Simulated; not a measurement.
# BaO: stress in a strained cell

Aim: deform BaO (zz strain of -2 %) and compute stress, forces and field gradients with LAPW, PAW and all-electron datasets made for the crystal.

Program: an electronic-structure code. Level of theory: DFT LDA, scalar-relativistic. These are calculated values, not measurements.

## (1) Starting point

It takes space group Fm-3m (No. 225, cubic). Conventional cell: a = 5.500 Å, b = 5.500 Å, c = 5.500 Å, α = 90.00°, β = 90.00°, γ = 90.00°. Around Ba (site symmetry m-3m) lie 6 O at 2.75 Å. O (site symmetry m-3m) is surrounded by 6 Ba at 2.75 Å.

Structure file:

```
CELL_PARAMETERS angstrom
0.00000 2.75000 2.75000
2.75000 0.00000 2.75000
2.75000 2.75000 0.00000
ATOMIC_POSITIONS crystal
Ba 0.00000 0.00000 0.00000
O 0.50000 0.50000 0.50000
```

Atoms are numbered in the order of the input: Ba1, O2.

## (2) After the deformation

Space group Fm-3m before, I4/mmm after.

## (3) All-electron LAPW

File input.yaml:

```yaml
crystal:
  lattice:
    - [0.0, 2.75, 2.695]
    - [2.75, 0.0, 2.695]
    - [2.75, 2.75, 0.0]
  atoms:
    - { symbol: Ba, position: [0.0, 0.0, 0.0] }
    - { symbol: O, position: [0.5, 0.5, 0.5] }
kpoints:
  mp_grid: { grid: [8, 8, 8] }
  band_path:
    path:
      - [0.0, 0.0, 0.0]
      - [0.0, 0.5, 0.5]
      - [0.25, 0.75, 0.5]
      - [0.0, 0.5, 0.0]
      - [0.0, 0.0, 0.0]
      - [0.5, 0.5, 0.0]
      - [0.3801541025, 0.6198458975, 0.0]
      - [-0.3801541025, 0.3801541025, 0.0]
      - [0.0, 0.0, 0.0]
    npoints: 5
scf:
  occupations: { method: fermi_dirac, width: 0.02 }
hamiltonian:
  xc: lda
  pseudopotentials: { kind: all_electron, lapw: { basis_error: 0.0005 } }
output:
  forces: true
  stress: true
  eigenvalues: true
```

Started as:

```console
> dft run input.yaml --threads 1 --pin off --max-ram 3072MiB --backend cpu --events-out ev --progress --plain --runs-dir out
```

The log of the run, shortened:

```text
LAPW: plane waves up to 7.675 Å⁻¹, error target 5.0e-4 eV per atom; small_component_spin mean_spin; O in spheres of 1.262 Å, 6 of its electrons in bands, Dirac shells []; Ba in spheres of 1.433 Å, 28 of its electrons in bands, Dirac shells []
[...]
Pseudopotentials: kind: all_electron
Pseudopotential: Ba, LAPW, valence charge 28, Koelling and Harmon's equation, gaussian nucleus
Pseudopotential: O, LAPW, valence charge 6, Koelling and Harmon's equation, gaussian nucleus
Functional definition: SPW92
[...]
Crystal: 2 atoms, lattice volume = 40.762 Å³
Basis set: ecut = 224.43888429534599 eV, 323 PW (Γ), exchange–correlation at level 2
Bands: 21, of which v1, the nominal top of the filled ones, is band 17 counted from 1 (16 counted from 0)
Symmetry: 16 space group operations
Space group: I4/mmm (ITA 139), of the structure as read, at distance tolerance 3.4e-5 Å
k-points: 59 of 512
[...]
SCF iter   1: F=—  HF=-223243.977990 eV  |F-HF|=—  |Δ(HF+E_count)|=         —  Δρ=6.63e-2  dr2=3.10e0  ethr=9.13e-3  ⟨swp⟩=2.0  Hψ=8441  notcnv=0
[...]
the basis was enlarged: its passes take 214.4 KiB over the memory plan, 1 of 1 planned eigensolver slots
[...]
SCF iter   8: F=-223241.515929 eV  HF=-223241.515929 eV  |F-HF|=8.43e-8  |Δ(HF+E_count)|=   6.10e-6  Δρ=7.61e-6  dr2=3.31e-8  ethr=1.92e-8  ⟨swp⟩=3.0  Hψ=4091  notcnv=0
[...]
NSCF: frozen V_eff on 41 k-points
SCF converged after 8 iterations
Free energy (F): -223241.515929 eV
[...]
E sigma→0 (E₀):  -223241.515929 eV
Fermi energy:    12.541817 eV
[...]
--- Forces (eV/Å), atoms counted from 1 ---
  atom   1  Ba    -0.00000000     0.00000000     0.00000000
  atom   2  O      0.00000000     0.00000000     0.00000000
[...]
--- Stress (GPa, compression-positive) ---
       -1.876539       0.000000       0.000000
        0.000000      -1.876539       0.000000
        0.000000       0.000000       0.016881
  P = ⅓ Tr σ = -1.2454 GPa (-12.454 kbar)
--- Band table (eV; the first three rows and the last of 59) ---
  k-point 0: bands = ["-222.7924", "-160.1799", "-160.1799", "-160.1738", "-69.3244", "-69.3200", "-69.3200", "-69.3137", "-69.3070", "-14.1165", "-3.1957", "1.5149", "1.5250", "1.5250", "11.0146", "11.0146", "11.1270", "15.1615", "16.2434", "16.2434", "16.3969"]
[...]
```

Wall time 10 s (1 thread of Intel Xeon Platinum 8488C (Sapphire Rapids), shared host); peak memory 0.38 GiB.

Result: pressure -1.25 GPa; gap 1.61 eV, direct at M.

## (4) Frozen-core PAW

File input.yaml:

```yaml
crystal:
  lattice:
    - [0.0, 2.75, 2.695]
    - [2.75, 0.0, 2.695]
    - [2.75, 2.75, 0.0]
  atoms:
    - { symbol: Ba, position: [0.0, 0.0, 0.0] }
    - { symbol: O, position: [0.5, 0.5, 0.5] }
kpoints:
  mp_grid: { grid: [8, 8, 8] }
scf:
  occupations: { method: fermi_dirac, width: 0.02 }
hamiltonian:
  xc: lda
  pseudopotentials: { kind: paw }
output:
  forces: true
  stress: true
  eigenvalues: true
  efg: { contact_densities: true }
```

Started as:

```console
> dft run input.yaml --threads 1 --pin off --max-ram 3072MiB --backend cpu --events-out ev --progress --plain --runs-dir out
```

The log of the run, shortened:

```text
Ba: output.efg is read without spin–orbit coupling, which moves field gradients at and beside such atoms by some per cent and up to a factor of two; PAW files take it under magnetization.noncollinear and magnetization.spin_orbit
[...]
Pseudopotentials: kind: paw
Pseudopotential: Ba, paw, valence charge 10, recommended cutoff 420 eV (normal)
Pseudopotential: O, paw, valence charge 6, recommended cutoff 420 eV (normal)
[... 1 set-up line as earlier in the session ...]
[...]
Crystal: 2 atoms, lattice volume = 40.762 Å³
Basis set: ecut = 420 eV, 813 PW (Γ)
Bands: 12, of which v1, the nominal top of the filled ones, is band 8 counted from 1 (7 counted from 0)
[... 2 set-up lines as earlier in the session ...]
k-points: 59 of 512
[...]
Fermi energy:    9.677288 eV
[...]
--- Forces (eV/Å), atoms counted from 1 ---
  atom   1  Ba     0.00000000     0.00000000     0.00000000
  atom   2  O      0.00000000    -0.00000000    -0.00000000
[...]
--- Stress (GPa, compression-positive) ---
       -1.892679       0.000000       0.000000
        0.000000      -1.892679       0.000000
        0.000000       0.000000      -0.004910
  P = ⅓ Tr σ = -1.2634 GPa (-12.634 kbar)
--- PAW observables at the nuclei: V_zz in 10²¹ V/m², potentials from the cell's mean, atoms counted from 1 ---
  atom   1  Ba V_zz =    -3.246807   η = 0.0000   by run symmetry: allowed
            electrostatic potential = -9626.964568 V   contact ρ = 2057499.766381 e/Å³
  atom   2  O  V_zz =    -0.803563   η = 0.0000   by run symmetry: allowed
            electrostatic potential = -627.733065 V   contact ρ = 2126.037878 e/Å³
--- Band table (eV; the first three rows and the last of 59) ---
  k-point 0: bands = ["-16.9812", "-6.0616", "-1.3494", "-1.3396", "-1.3396", "8.1493", "8.1493", "8.2625", "12.2956", "13.3798", "13.3798", "13.5331"]
[...]
```

Run time: 3.4 s. Hardware: 1 thread of Intel Xeon Platinum 8488C (Sapphire Rapids), shared host; peak memory 0.42 GiB.

Result: pressure -1.26 GPa; gap on the k mesh 1.61 eV; Vzz Ba1 -3.25 (η = 0.00), O2 -0.80 (η = 0.00) (10²¹ V/m²).

## (5) Datasets made for this crystal

Changes to input.yaml since step 4:

```diff
@@ -14,3 +14,3 @@
   xc: lda
-  pseudopotentials: { kind: paw }
+  pseudopotentials: { kind: all_electron, datasets: crystal }
 output:
```

Started as:

```console
> dft run input.yaml --threads 1 --pin off --max-ram 3072MiB --backend cpu --events-out ev --progress --plain --runs-dir out
```

The log of the run, shortened:

```text
[...]
Ba: output.efg is read without spin–orbit coupling, which moves field gradients at and beside such atoms by some per cent and up to a factor of two; PAW files take it under magnetization.noncollinear and magnetization.spin_orbit
[...]
[... 1 set-up line as earlier in the session ...]
Pseudopotential: Ba, paw, valence charge 10, recommended cutoff 320 eV (normal), Koelling and Harmon's equation, gaussian nucleus
Pseudopotential: O, paw, valence charge 6, recommended cutoff 320 eV (normal), Koelling and Harmon's equation, gaussian nucleus
[... 1 set-up line as earlier in the session ...]
[...]
Crystal: 2 atoms, lattice volume = 40.762 Å³
Basis set: ecut = 320 eV, 535 PW (Γ)
Bands: 12, of which v1, the nominal top of the filled ones, is band 8 counted from 1 (7 counted from 0)
[... 2 set-up lines as earlier in the session ...]
[...]
--- Forces (eV/Å), atoms counted from 1 ---
  atom   1  Ba    -0.00000000    -0.00000000    -0.00000000
  atom   2  O      0.00000000     0.00000000     0.00000000
[...]
--- Stress (GPa, compression-positive) ---
       -1.878532       0.000000       0.000000
        0.000000      -1.878532       0.000000
        0.000000       0.000000       0.014355
  P = ⅓ Tr σ = -1.2476 GPa (-12.476 kbar)
--- PAW observables at the nuclei: V_zz in 10²¹ V/m², potentials from the cell's mean, atoms counted from 1 ---
  atom   1  Ba V_zz =    -3.295926   η = 0.0000   by run symmetry: allowed
            electrostatic potential = -9621.922332 V   contact ρ = 2057085.316233 e/Å³
  atom   2  O  V_zz =    -0.799512   η = 0.0000   by run symmetry: allowed
            electrostatic potential = -625.732143 V   contact ρ = 2126.556145 e/Å³
--- Band table (eV; the first three rows and the last of 59) ---
  k-point 0: bands = ["-14.1167", "-3.1959", "1.5147", "1.5248", "1.5248", "11.0144", "11.0144", "11.1268", "15.1615", "16.2434"]
[...]
```

It took 7.2 s on 1 thread of Intel Xeon Platinum 8488C (Sapphire Rapids), shared host; peak memory 0.53 GiB.

In short: pressure -1.25 GPa; gap on the k mesh 1.61 eV; Vzz Ba1 -3.30 (η = 0.00), O2 -0.80 (η = 0.00) (10²¹ V/m²).

## (6) Stress and forces compared

Stress (GPa, compression positive):

```tsv
method	xx	yy	zz	yz	xz	xy
LAPW	-1.88	-1.88	0.02	0.00	0.00	0.00
PAW	-1.89	-1.89	0.00	0.00	0.00	0.00
crystal datasets	-1.88	-1.88	0.01	0.00	0.00	0.00
```

```
          method  pressure (GPa)  gap on the k mesh (eV)  Vzz Ba1 (10²¹ V/m²)  Vzz O2 (10²¹ V/m²)  SCF cycles, all passes
            LAPW           -1.25                    1.61                    –                   –                       8
             PAW           -1.26                    1.61                -3.25               -0.80                       6
crystal datasets           -1.25                    1.61                -3.30               -0.80                      11
```

## (7) Results

| quantity | value |
| --- | --- |
| pressure | LAPW -1.25, PAW -1.26, crystal datasets -1.25 GPa |
| largest shear or deviatoric stress (LAPW) | 1.26 GPa |

What this shows: The largest part of the stress beyond the pressure is 1.26 GPa in size, in the zz component; the atoms are carried along and not relaxed. No run of the undeformed cell stands beside it, so the pressure holds what the given cell had before the change. PAW: stress within 0.02 GPa of LAPW. Crystal datasets: stress within 0.01 GPa of LAPW. Spin-orbit coupling is left out, though the cell holds Ba; in elements this heavy it can shift bands and gaps by tenths of an eV.

These are semilocal Kohn-Sham gaps, which aren't the measured quantity. Such gaps usually fall short of the measured ones.
